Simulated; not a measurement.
# LiNO3: lattice vibrations and screening

This session takes LiNO3 and sets out to find the equilibrium cell, relax to small forces and stress, compute the phonons at Γ and, if it has a gap, its response to an electric field and read the electric field gradients at the nuclei.

Method: DFT PBEsol, scalar-relativistic, plane waves, PAW.

**What was measured.**

“Infrared Studies of Aragonite, Calcite, and Vaterite Type Structures in the Borates, Carbonates, and Nitrates”, 1961, pmc:5287277 reports, for a powder of LiNO3: infrared line 843 cm⁻¹.

The results are compared with them further down.

**1. The starting structure**

The structure is trigonal, space group R-3c (No. 167). The conventional cell has a = 4.655 Å, b = 4.655 Å, c = 14.836 Å, α = 90.00°, β = 90.00°, γ = 120.00°. Li (site symmetry -3) is surrounded by 6 O at 2.12 Å. N (site symmetry 32) is surrounded by 3 O at 1.26 Å. O (site symmetry 2) has 1 N at 1.26 Å as nearest neighbours.

Coordinates:

```
CELL_PARAMETERS angstrom
2.32750 1.34378 4.94517
-2.32750 1.34378 4.94517
0.00000 -2.68757 4.94517
ATOMIC_POSITIONS crystal
Li 0.00000 0.00000 0.00000
Li 0.50000 0.50000 0.50000
N 0.25000 0.25000 0.25000
N 0.75000 0.75000 0.75000
O 0.52023 0.97977 0.25000
O 0.25000 0.52023 0.97977
O 0.97977 0.25000 0.52023
O 0.47977 0.02023 0.75000
O 0.75000 0.47977 0.02023
O 0.02023 0.75000 0.47977
```

Source of the structure: the Materials Project (structure only).

**2. Quick check of gap, pressure and forces**

File input.yaml:

```yaml
crystal:
  lattice:
    - [2.3275013255, 1.3437835168, 4.9451726268]
    - [-2.3275013255, 1.3437835168, 4.9451726268]
    - [0.0, -2.6875670336, 4.9451726268]
  atoms:
    - { symbol: Li, position: [0.0, 0.0, 0.0] }
    - { symbol: Li, position: [0.5, 0.5, 0.5] }
    - { symbol: "N", position: [0.25, 0.25, 0.25] }
    - { symbol: "N", position: [0.75, 0.75, 0.75] }
    - { symbol: O, position: [0.52022679, 0.97977321, 0.25] }
    - { symbol: O, position: [0.25, 0.52022679, 0.97977321] }
    - { symbol: O, position: [0.97977321, 0.25, 0.52022679] }
    - { symbol: O, position: [0.47977321, 0.02022679, 0.75] }
    - { symbol: O, position: [0.75, 0.47977321, 0.02022679] }
    - { symbol: O, position: [0.02022679, 0.75, 0.47977321] }
basis:
  ecutwfc: 420
kpoints:
  mp_grid: { grid: [6, 6, 6] }
hamiltonian:
  xc: pbesol
scf:
  occupations: { method: gaussian, width: 0.1 }
output:
  forces: true
  stress: true
  eigenvalues: true
```

Started as:

```bash
dft run input.yaml --threads 4 --pin off --max-ram 10240MiB --backend cpu --events-out ev --progress --plain --runs-dir out
```

The log of the run, cut to the lines that bear on the results:

```text
[...]
SCF converged after 6 iterations
Free energy (F): -4523.469393 eV
[...]
E sigma→0 (E₀):  -4523.469393 eV
Fermi energy:    4.604974 eV
[...]
--- Forces (eV/Å), atoms counted from 1 ---
  atom   1  Li     0.00000000     0.00000000     0.00000000
  atom   2  Li    -0.00000000    -0.00000000    -0.00000000
  atom   3  N      0.00000000     0.00000000     0.00000000
  atom   4  N     -0.00000000     0.00000000     0.00000000
  atom   5  O     -0.35003933     0.00000000     0.00000000
  atom   6  O      0.17501967    -0.30314295     0.00000000
  atom   7  O      0.17501967     0.30314295    -0.00000000
  atom   8  O      0.35003933     0.00000000     0.00000000
[...]
--- Stress (GPa, compression-positive) ---
       -0.888437      -0.000000       0.000000
        0.000000      -0.888437       0.000000
        0.000000       0.000000       0.945329
  P = ⅓ Tr σ = -0.2772 GPa (-2.772 kbar)
--- Band table (eV; the first three rows and the last of 32) ---
[...]
```

Run time: 2.2 s. Hardware: 4 threads of Intel Xeon at 2.70GHz, shared host; peak memory 0.47 GiB.

From the probe: pressure -0.3 GPa, largest force 0.35 eV/Å, gap on this mesh 3.10 eV.

**3. Full relaxation**

input.yaml: that of step 2 with these lines changed.

```diff
@@ -23,3 +23,3 @@
 scf:
-  occupations: { method: gaussian, width: 0.1 }
+  occupations: { method: gaussian, width: 0.02 }
 output:
@@ -28 +28,6 @@
   eigenvalues: true
+relax:
+  adjacent_minimum: "off"
+  f_tol: 0.005
+  max_steps: 80
+  cell: { stress_tol: 0.05 }
```

Started as:

```bash
dft run input.yaml --threads 4 --pin off --max-ram 10240MiB --backend cpu --events-out ev --progress --plain --runs-dir out
```

The log of the run:

```text
Warning: RAYON_NUM_THREADS=4 ignored (pool sized by the plan → 4); use --threads N
Engine: dft, x86_64-unknown-linux-gnu
Pseudopotentials: kind: paw
Pseudopotential: Li, paw, valence charge 3, recommended cutoff 420 eV (normal), Li.paw
Pseudopotential: N, paw, valence charge 5, recommended cutoff 420 eV (normal), N.paw
Pseudopotential: O, paw, valence charge 6, recommended cutoff 420 eV (normal), O.paw
Functional definition: PBEsol
  exchange = pbesol_x
  correlation = pbesol_c
Crystal: 10 atoms, lattice volume = 92.801 Å³
Basis set: ecut = 420 eV, 1823 PW (Γ), exchange–correlation on 80×80×80 points (8 copies of the dense FFT grid, shifted against one another)
Bands: 36, of which v1, the nominal top of the filled ones, is band 26 counted from 1 (25 counted from 0)
Symmetry: 12 space group operations
Space group: R-3c (ITA 167), of the structure as read, at distance tolerance 4.5e-5 Å
k-points: 32 of 216
Non-local potential: Li, projectors of the file, l = 0: 3, l = 1: 2, l = 2: 1
Non-local potential: N, projectors of the file, l = 0: 2, l = 1: 2, l = 2: 1
Non-local potential: O, projectors of the file, l = 0: 2, l = 1: 2, l = 2: 1
PAW form: soft (Blöchl's): semilocal exchange-correlation on the pseudo side does not see the compensation charge
PAW frozen core: N, regenerated for the run's functional, and the local potential with it (the file was generated under x = pbe(κ = 0.804, μ = 0.2195149727645171), c = pbe(β = 0.06672455060314922))
PAW frozen core: O, regenerated for the run's functional, and the local potential with it (the file was generated under x = pbe(κ = 0.804, μ = 0.2195149727645171), c = pbe(β = 0.06672455060314922))
PAW one-centre angular grid: Li, 110 points (default); XC on 64 Gauss nodes
PAW one-centre angular grid: N, 110 points (default); XC on 64 Gauss nodes
PAW one-centre angular grid: O, 110 points (default); XC on 64 Gauss nodes
Initial density: superposition of atomic densities (neutral atoms: chi_scale 0, normalization atom), corrected by the library's trained network
Initial wavefunctions: pseudopotential atomic-orbital guess
Functional: x = pbesol(κ = 0.804, μ = 0.12345679012345678), c = pbesol(β = 0.046)
SCF iter   1: F=—  HF=-4523.490108 eV  |F-HF|=—  |Δ(HF+E_count)|=         —  Δρ=1.06e-2  dr2=6.54e-2  ethr=1.77e-3  ⟨swp⟩=6.7  Hψ=5157  notcnv=0  defer=3
preconditioner: auto → Resta (q_TF=auto, 2.477 Å⁻¹)  ε∞=3.2  [insulator: Δε(μ)=3.050 eV  Ē_g=18.145 eV  σ=0.020 eV  W_gap=1.00  n_scr=20 (ndim 8)  ℏωp=26.7 eV  f_vac=0.007  D(μ)=0.00/eV (n_scr^D=0)  ε∞_Penn≈3.2]
SCF iter   2: F=—  HF=-4523.470920 eV  |F-HF|=—  |Δ(HF+E_count)|=   1.92e-2  Δρ=3.44e-3  dr2=7.72e-3  ethr=1.26e-4  ⟨swp⟩=3.2  Hψ=2202  notcnv=0  defer=126
SCF iter   3: F=—  HF=-4523.469289 eV  |F-HF|=—  |Δ(HF+E_count)|=   1.63e-3  Δρ=6.19e-4  dr2=2.19e-4  ethr=1.48e-5  ⟨swp⟩=2.0  Hψ=1794  notcnv=0  defer=126
SCF iter   4: F=—  HF=-4523.469380 eV  |F-HF|=—  |Δ(HF+E_count)|=   9.09e-5  Δρ=9.10e-5  dr2=5.69e-6  ethr=4.21e-7  ⟨swp⟩=2.6  Hψ=1894  notcnv=0  defer=126
SCF iter   5: F=—  HF=-4523.469393 eV  |F-HF|=—  |Δ(HF+E_count)|=   1.26e-5  Δρ=1.78e-5  dr2=2.37e-7  ethr=1.09e-8  ⟨swp⟩=2.0  Hψ=1564  notcnv=0  defer=126
SCF iter   6: F=-4523.469393 eV  HF=-4523.469393 eV  |F-HF|=1.36e-8  |Δ(HF+E_count)|=   4.62e-7  Δρ=3.07e-6  dr2=5.21e-9  ethr=1.92e-10  ⟨swp⟩=10.1  Hψ=4986  notcnv=0
SCF 1 converged in 6 iterations: F = -4523.469393 eV  dr2 = 5.21e-9
relax step   1: F+E_penalty+E_count = -4523.46939334 eV  Δ(F+E_penalty+E_count) = +0.000e0 eV  max|allowed force component| = 3.500e-1 eV/Å  Δτ_max = 0.0000 Å  P = -0.277 GPa  Ω = 92.801 Å³  (6 SCF iters, dr2 threshold 1.00e-7 eV, accepted)
Crystal: 10 atoms, lattice volume = 93.684 Å³
Basis set: ecut = 420 eV, 1841 PW (Γ), exchange–correlation on 80×80×80 points (8 copies of the dense FFT grid, shifted against one another)
Initial density: handed on by an earlier stage of this run
Initial wavefunctions: those handed on with the density
iter 1 solved again at ethr=9.11e-6 eV; its pass at ethr=3.10e-3 eV (dr2=4.74e-3 eV) is discarded
SCF iter   1: F=—  HF=-4523.474644 eV  |F-HF|=—  |Δ(HF+E_count)|=         —  Δρ=3.93e-3  dr2=5.14e-3  ethr=9.11e-6  ⟨swp⟩=4.5  Hψ=4950  notcnv=0  defer=1
preconditioner: auto → Resta (q_TF=auto, 2.473 Å⁻¹)  ε∞=3.1  [insulator: Δε(μ)=3.112 eV  Ē_g=18.202 eV  σ=0.020 eV  W_gap=1.00  n_scr=20 (ndim 8)  ℏωp=26.6 eV  f_vac=0.007  D(μ)=0.00/eV (n_scr^D=0)  ε∞_Penn≈3.1]
SCF iter   2: F=—  HF=-4523.473255 eV  |F-HF|=—  |Δ(HF+E_count)|=   1.39e-3  Δρ=1.73e-3  dr2=9.88e-4  ethr=9.11e-6  ⟨swp⟩=3.2  Hψ=1982  notcnv=0
SCF iter   3: F=—  HF=-4523.473008 eV  |F-HF|=—  |Δ(HF+E_count)|=   2.47e-4  Δρ=1.92e-4  dr2=2.31e-5  ethr=1.90e-6  ⟨swp⟩=2.2  Hψ=1699  notcnv=0
SCF iter   4: F=—  HF=-4523.473005 eV  |F-HF|=—  |Δ(HF+E_count)|=   2.11e-6  Δρ=4.55e-5  dr2=2.31e-6  ethr=4.45e-8  ⟨swp⟩=2.2  Hψ=1450  notcnv=0
iter 5 did not close the SCF: its close was put off for the readings that it lacked (scf_convergence_deferred on its scf_iter line)
SCF iter   5: F=-4523.473005 eV  HF=-4523.473005 eV  |F-HF|=3.52e-8  |Δ(HF+E_count)|=   4.66e-8  Δρ=1.15e-5  dr2=8.47e-8  ethr=4.45e-9  ⟨swp⟩=2.9  Hψ=2107  notcnv=0
SCF iter   6: F=-4523.473005 eV  HF=-4523.473005 eV  |F-HF|=6.78e-10  |Δ(HF+E_count)|=   4.73e-8  Δρ=1.11e-6  dr2=8.45e-10  ethr=1.63e-10  ⟨swp⟩=5.7  Hψ=4901  notcnv=0
SCF 2 converged in 6 iterations: F = -4523.473005 eV  dr2 = 8.45e-10
relax step   2: F+E_penalty+E_count = -4523.47300539 eV  Δ(F+E_penalty+E_count) = -3.612e-3 eV  max|allowed force component| = 1.318e-1 eV/Å  Δτ_max = 0.0079 Å  P = -0.012 GPa  Ω = 93.684 Å³  energy of the carried Pulay correction = -5.850e-3 eV  (6 SCF iters, dr2 threshold 1.00e-6 eV, accepted)
Crystal: 10 atoms, lattice volume = 94.493 Å³
Basis set: ecut = 420 eV, 1877 PW (Γ), exchange–correlation on 80×80×80 points (8 copies of the dense FFT grid, shifted against one another)
iter 1 solved again at ethr=4.74e-6 eV; its pass at ethr=3.10e-3 eV (dr2=2.47e-3 eV) is discarded
SCF iter   1: F=—  HF=-4523.470568 eV  |F-HF|=—  |Δ(HF+E_count)|=         —  Δρ=2.67e-3  dr2=2.67e-3  ethr=4.74e-6  ⟨swp⟩=3.9  Hψ=4915  notcnv=0  defer=2
preconditioner: auto → Resta (q_TF=auto, 2.470 Å⁻¹)  ε∞=3.1  [insulator: Δε(μ)=3.122 eV  Ē_g=18.185 eV  σ=0.020 eV  W_gap=1.00  n_scr=20 (ndim 8)  ℏωp=26.5 eV  f_vac=0.008  D(μ)=0.00/eV (n_scr^D=0)  ε∞_Penn≈3.1]
SCF iter   2: F=—  HF=-4523.469864 eV  |F-HF|=—  |Δ(HF+E_count)|=   7.04e-4  Δρ=1.19e-3  dr2=5.49e-4  ethr=4.74e-6  ⟨swp⟩=2.9  Hψ=1738  notcnv=0  defer=1
SCF iter   3: F=—  HF=-4523.469725 eV  |F-HF|=—  |Δ(HF+E_count)|=   1.39e-4  Δρ=1.29e-4  dr2=1.41e-5  ethr=1.06e-6  ⟨swp⟩=2.2  Hψ=1638  notcnv=0
SCF iter   4: F=—  HF=-4523.469724 eV  |F-HF|=—  |Δ(HF+E_count)|=   1.25e-6  Δρ=3.21e-5  dr2=1.01e-6  ethr=2.72e-8  ⟨swp⟩=2.6  Hψ=1800  notcnv=0
iter 5 did not close the SCF: its close was put off for the readings that it lacked (scf_convergence_deferred on its scf_iter line)
SCF iter   5: F=-4523.469724 eV  HF=-4523.469724 eV  |F-HF|=1.76e-8  |Δ(HF+E_count)|=   4.41e-8  Δρ=8.46e-6  dr2=4.57e-8  ethr=1.94e-9  ⟨swp⟩=2.8  Hψ=2076  notcnv=0
SCF iter   6: F=-4523.469724 eV  HF=-4523.469724 eV  |F-HF|=4.84e-10  |Δ(HF+E_count)|=   2.68e-8  Δρ=8.08e-7  dr2=5.27e-10  ethr=8.79e-11  ⟨swp⟩=6.2  Hψ=4942  notcnv=0
SCF 3 converged in 6 iterations: F = -4523.469724 eV  dr2 = 5.27e-10
relax step   3: F+E_penalty+E_count = -4523.46972407 eV  Δ(F+E_penalty+E_count) = +3.281e-3 eV  max|allowed force component| = 4.559e-3 eV/Å  Δτ_max = 0.0054 Å  P = +0.016 GPa  Ω = 94.493 Å³  energy of the carried Pulay correction = -1.116e-2 eV  (6 SCF iters, dr2 threshold 1.00e-6 eV, accepted)
[... 11 lines left out ...]
relax step   4: F+E_penalty+E_count = -4523.48183202 eV  Δ(F+E_penalty+E_count) = -1.211e-2 eV  max|allowed force component| = 3.202e-3 eV/Å  Δτ_max = 0.0000 Å  P = +0.223 GPa  Ω = 94.493 Å³  stress off target by 3.06e-1 GPa  SCF on the basis re-selected at this cell (its energy is not comparable with the rows above)  (6 SCF iters)
[... 13 lines left out ...]
relax step   5: F+E_penalty+E_count = -4523.47929074 eV  Δ(F+E_penalty+E_count) = +2.541e-3 eV  max|allowed force component| = 1.260e-3 eV/Å  Δτ_max = 0.0003 Å  P = +0.024 GPa  Ω = 94.897 Å³  energy of the carried Pulay correction = -2.898e-3 eV  (6 SCF iters, dr2 threshold 2.34e-7 eV, accepted)
[... 15 lines left out ...]
relax step   6: F+E_penalty+E_count = -4523.48194866 eV  Δ(F+E_penalty+E_count) = -2.658e-3 eV  max|allowed force component| = 1.365e-3 eV/Å  Δτ_max = 0.0000 Å  P = +0.050 GPa  Ω = 94.897 Å³  stress off target by 5.36e-2 GPa  SCF on the basis re-selected at this cell (its energy is not comparable with the rows above)  (8 SCF iters)
[... 13 lines left out ...]
relax step   7: F+E_penalty+E_count = -4523.48123432 eV  Δ(F+E_penalty+E_count) = +7.143e-4 eV  max|allowed force component| = 8.280e-5 eV/Å  Δτ_max = 0.0004 Å  P = +0.003 GPa  Ω = 95.007 Å³  energy of the carried Pulay correction = -7.343e-4 eV  (6 SCF iters, dr2 threshold 7.18e-9 eV, accepted)
iter 1 solved again at ethr=8.46e-8 eV; its pass at ethr=3.10e-3 eV (dr2=4.40e-5 eV) is discarded
SCF iter   1: F=—  HF=-4523.481908 eV  |F-HF|=—  |Δ(HF+E_count)|=         —  Δρ=5.14e-5  dr2=6.81e-8  ethr=8.46e-8  ⟨swp⟩=3.2  Hψ=8389  notcnv=0
preconditioner: auto → Resta (q_TF=auto, 2.468 Å⁻¹)  ε∞=3.1  [insulator: Δε(μ)=3.124 eV  Ē_g=18.152 eV  σ=0.020 eV  W_gap=1.00  n_scr=20 (ndim 8)  ℏωp=26.4 eV  f_vac=0.008  D(μ)=0.00/eV (n_scr^D=0)  ε∞_Penn≈3.1]
SCF iter   2: F=—  HF=-4523.481935 eV  |F-HF|=—  |Δ(HF+E_count)|=   2.70e-5  Δρ=2.59e-5  dr2=1.65e-8  ethr=1.31e-10  ⟨swp⟩=2.5  Hψ=1835  notcnv=0
SCF iter   3: F=—  HF=-4523.481941 eV  |F-HF|=—  |Δ(HF+E_count)|=   5.53e-6  Δρ=1.58e-6  dr2=1.88e-10  ethr=3.17e-11  ⟨swp⟩=2.0  Hψ=1754  notcnv=0
iter 4 did not close the SCF: its close was put off for the readings that it lacked (scf_convergence_deferred on its scf_iter line)
SCF iter   4: F=-4523.481941 eV  HF=-4523.481941 eV  |F-HF|=1.64e-11  |Δ(HF+E_count)|=   1.82e-8  Δρ=1.09e-7  dr2=5.91e-12  ethr=1.00e-12  ⟨swp⟩=2.6  Hψ=1889  notcnv=0
iter 5 did not close the SCF: its close was put off for the readings that it lacked (scf_convergence_deferred on its scf_iter line)
SCF iter   5: F=-4523.481941 eV  HF=-4523.481941 eV  |F-HF|=1.82e-12  |Δ(HF+E_count)|=  1.73e-11  Δρ=2.36e-8  dr2=2.55e-13  ethr=1.00e-12  ⟨swp⟩=1.0  Hψ=1152  notcnv=0
iter 6 did not close the SCF: its close was put off for the readings that it lacked (scf_convergence_deferred on its scf_iter line)
SCF iter   6: F=-4523.481941 eV  HF=-4523.481941 eV  |F-HF|=0.00e0  |Δ(HF+E_count)|=  1.82e-12  Δρ=1.09e-8  dr2=6.95e-14  ethr=1.00e-12  ⟨swp⟩=1.0  Hψ=1152  notcnv=0
iter 7 did not close the SCF: its close was put off for the readings that it lacked (scf_convergence_deferred on its scf_iter line)
SCF iter   7: F=-4523.481941 eV  HF=-4523.481941 eV  |F-HF|=9.09e-13  |Δ(HF+E_count)|=    0.00e0  Δρ=3.32e-9  dr2=6.49e-15  ethr=1.00e-12  ⟨swp⟩=1.0  Hψ=1152  notcnv=0
SCF iter   8: F=-4523.481941 eV  HF=-4523.481941 eV  |F-HF|=0.00e0  |Δ(HF+E_count)|=    0.00e0  Δρ=7.15e-10  dr2=3.05e-16  ethr=1.00e-12  ⟨swp⟩=2.1  Hψ=2632  notcnv=0
SCF 8 converged in 8 iterations: F = -4523.481941 eV  dr2 = 3.05e-16
relax step   8: F+E_penalty+E_count = -4523.48194066 eV  Δ(F+E_penalty+E_count) = -7.063e-4 eV  max|allowed force component| = 1.563e-4 eV/Å  Δτ_max = 0.0000 Å  P = +0.005 GPa  Ω = 95.007 Å³  stress off target by 1.01e-2 GPa  SCF on the basis re-selected at this cell (its energy is not comparable with the rows above)  (8 SCF iters)
basis re-selected at this cell: Δ(F+E_penalty+E_count) = -7.063e-4 eV, ΔP = +0.002 GPa vs the last step (what re-selecting the basis moved, of the pressure what is left beyond the Pulay correction that the steps carried, after the strain that the cell walked since its last selection, with what the two solves' SCF thresholds leave and, on support functions, any second-order correction that the steps lacked; it is no measure of the basis error at this ecutwfc). This SCF's stress stands 1.01e-2 GPa from its target on what of the cell is left free (relax.cell.stress_tol is 5.00e-2 GPa) and its largest allowed force component is 1.56e-4 eV/Å (relax.f_tol is 5.00e-3 eV/Å): within both
SCF converged after 8 iterations
Free energy (F): -4523.481941 eV
Harris-Foulkes:  -4523.481941 eV  (|F-HF|=0.00e0)
Internal energy: -4523.481941 eV  (E = F + TS)
E sigma→0 (E₀):  -4523.481941 eV
Fermi energy:    4.423991 eV
--- Per-component energies (eV) ---
  E_band       = -445.554789
  E_kinetic    = 1353.018614
  E_local      = -3308.653573  (includes V_loc(G=0)·N_el)
  E_nonlocal   = 316.736689
  E_hartree    = 1100.085035
  E_xc         = -570.119649
  E_vxc        = -730.515895  (∫ρ·V_xc dr)
  E_paw        = -1198.402609  (= ΣΔE_a)
  E_vpaw       = -276.325431  (= ΣTr[D̂ρ^β])
  E_aug_tail   = 0.014737  (compensation charges beyond the density's cutoff)
  E_ewald      = -2216.429110
  E_core_change = 0.267925  (= ΣΔE_core)
  E_smearing   = -0.000000  (= −TS)
  E_closure    = 0.000000  (closes the sum)
  Σ components = -4523.481941   (vs F -4523.481941, Δ=0.00e0)
--- Forces (eV/Å), atoms counted from 1 ---
  atom   1  Li    -0.00000000     0.00000000     0.00000000
  atom   2  Li     0.00000000     0.00000000    -0.00000000
  atom   3  N      0.00000000    -0.00000000     0.00000000
  atom   4  N     -0.00000000     0.00000000    -0.00000000
  atom   5  O     -0.00015626     0.00000000    -0.00000000
  atom   6  O      0.00007813    -0.00013533    -0.00000000
  atom   7  O      0.00007813     0.00013533     0.00000000
  atom   8  O      0.00015626    -0.00000000     0.00000000
  atom   9  O     -0.00007813     0.00013533     0.00000000
  atom  10  O     -0.00007813    -0.00013533    -0.00000000
  max |Σ_I F_I| component: 1.27e-17 eV/Å
--- Stress (GPa, compression-positive) ---
        0.001795      -0.000000      -0.000000
       -0.000000       0.001795      -0.000000
       -0.000000      -0.000000       0.010139
  P = ⅓ Tr σ = 0.0046 GPa (0.046 kbar)
--- Band table (eV; the first three rows and the last of 32) ---
  k-point 0: bands = ["-39.5222", "-39.5185", "-22.9482", "-22.7077", "-17.2576", "-17.2576", "-17.1230", "-17.1230", "-7.1704", "-6.8982", "-5.6907", "-4.6781", "-4.6781", "-4.3129", "-4.3129", "-4.2711", "0.7218", "0.7218", "0.7644", "0.7644", "1.2660", "1.2660", "1.9301", "1.9706", "1.9706", "2.1005", "5.9918", "6.6947", "9.6323", "11.9798", "14.0834", "14.0834", "14.3801", "14.6938", "15.1014", "15.1014"]
  k-point 1: bands = ["-39.5219", "-39.5187", "-22.9258", "-22.7159", "-17.2767", "-17.2569", "-17.1552", "-17.1397", "-7.0422", "-6.7873", "-5.6176", "-4.6478", "-4.6256", "-4.5437", "-4.2946", "-4.1568", "0.5276", "0.5506", "0.6685", "0.7158", "1.1858", "1.2118", "1.7564", "1.8113", "2.2105", "2.3151", "6.0645", "6.6986", "9.9962", "12.2125", "13.4243", "13.8214", "14.0382", "14.6961", "15.2791", "15.3161"]
  k-point 2: bands = ["-39.5211", "-39.5193", "-22.8683", "-22.7451", "-17.3047", "-17.2483", "-17.2289", "-17.1800", "-6.7464", "-6.5794", "-5.3937", "-4.8308", "-4.5613", "-4.5057", "-4.2909", "-4.1962", "0.1716", "0.2387", "0.3704", "0.5801", "1.0216", "1.2233", "1.5408", "1.6087", "2.5608", "2.6608", "6.2547", "6.6468", "10.8471", "12.2208", "12.8441", "13.2219", "13.9811", "14.1194", "15.6679", "15.7482"]
  k-point 31: bands = ["-39.5203", "-39.5203", "-22.8294", "-22.8294", "-17.1917", "-17.1917", "-17.1917", "-17.1917", "-7.1799", "-7.1799", "-4.7831", "-4.7831", "-4.4806", "-4.4806", "-4.4806", "-4.4806", "0.8570", "0.8570", "0.8570", "0.8570", "1.4471", "1.4471", "1.4471", "1.4471", "1.9796", "1.9796", "6.0910", "6.0910", "11.0882", "11.0882", "14.1196", "14.1196", "14.1196", "14.1196", "15.0396", "15.0396"]
--- Relaxed structure (5 steps of the walk, 5 accepted, 3 SCFs on fresh bases) ---
  F+E_penalty+E_count = -4523.48194066 eV   max|allowed force component| = 1.563e-4 eV/Å   (the final SCF, on the basis selected at the relaxed cell)
  cell:  # Å, volume = 95.0067 Å³
    - [2.345724120519358, 1.3543044524264496, 4.984363527338903]
    - [-2.345724120519358, 1.3543044524264496, 4.984363527338903]
    - [1.4596160001994053e-34, -2.708608904852899, 4.984363527338903]
  atoms:
    - { symbol: Li, position: [-7.965266603952319e-21, 2.813596670043521e-20, -2.017070009648285e-20] }
    - { symbol: Li, position: [0.49999999999999994, 0.49999999999999994, 0.49999999999999994] }
    - { symbol: N, position: [0.24999999999999997, 0.24999999999999997, 0.24999999999999997] }
    - { symbol: N, position: [0.75, 0.75, 0.75] }
    - { symbol: O, position: [0.5172244785372517, 0.982775521462748, 0.25] }
    - { symbol: O, position: [0.2499999999999999, 0.5172244785372517, 0.982775521462748] }
    - { symbol: O, position: [0.9827755214627482, 0.2499999999999999, 0.5172244785372517] }
    - { symbol: O, position: [0.48277552146274827, 0.017224478537251786, 0.75] }
    - { symbol: O, position: [0.75, 0.4827755214627482, 0.01722447853725173] }
    - { symbol: O, position: [0.01722447853725173, 0.75, 0.48277552146274827] }
```

It took 20 s on 4 threads of Intel Xeon at 2.70GHz, shared host; peak memory 0.52 GiB.

The steps of the relaxation:

| step | energy from step 1 (eV/cell) | largest force component (eV/Å) | pressure (GPa) | volume (Å³) |
| --- | --- | --- | --- | --- |
| 1 | 0.0000 | 0.3500 | -0.28 | 92.80 |
| 2 | -0.0036 | 0.1318 | -0.01 | 93.68 |
| 3 | -0.0003 | 0.0046 | 0.02 | 94.49 |
| 4 | -0.0124 | 0.0032 | 0.22 | 94.49 |
| 5 | -0.0099 | 0.0013 | 0.02 | 94.90 |
| 6 | -0.0126 | 0.0014 | 0.05 | 94.90 |
| 7 | -0.0118 | 0.0001 | 0.00 | 95.01 |
| 8 | -0.0125 | 0.0002 | 0.00 | 95.01 |

Step 1 is the start. Steps 4, 6, 8 each repeat the geometry before them on a plane-wave basis chosen anew, so the energy can jump there without any move. The walk judges its steps with a correction for the finite basis (Pulay term) that this column leaves out, so accepted steps can climb here and lower ones be refused.

Lengths and angles in the start's conventional setting:

|  | before | after | change |
| --- | --- | --- | --- |
| a (Å) | 4.655 | 4.691 | +0.8 % |
| b (Å) | 4.655 | 4.691 | +0.8 % |
| c (Å) | 14.836 | 14.953 | +0.8 % |
| volume (Å³/atom) | 9.28 | 9.50 | +2.4 % |
| shortest distance (Å) | 1.258 | 1.254 | -0.3 % |
| space group (0.01 Å) | R-3c | R-3c | same |

The run keeps the 12 symmetry operations of the start, so it could not have lowered the symmetry.

(Part 1 of 4 ends here.)
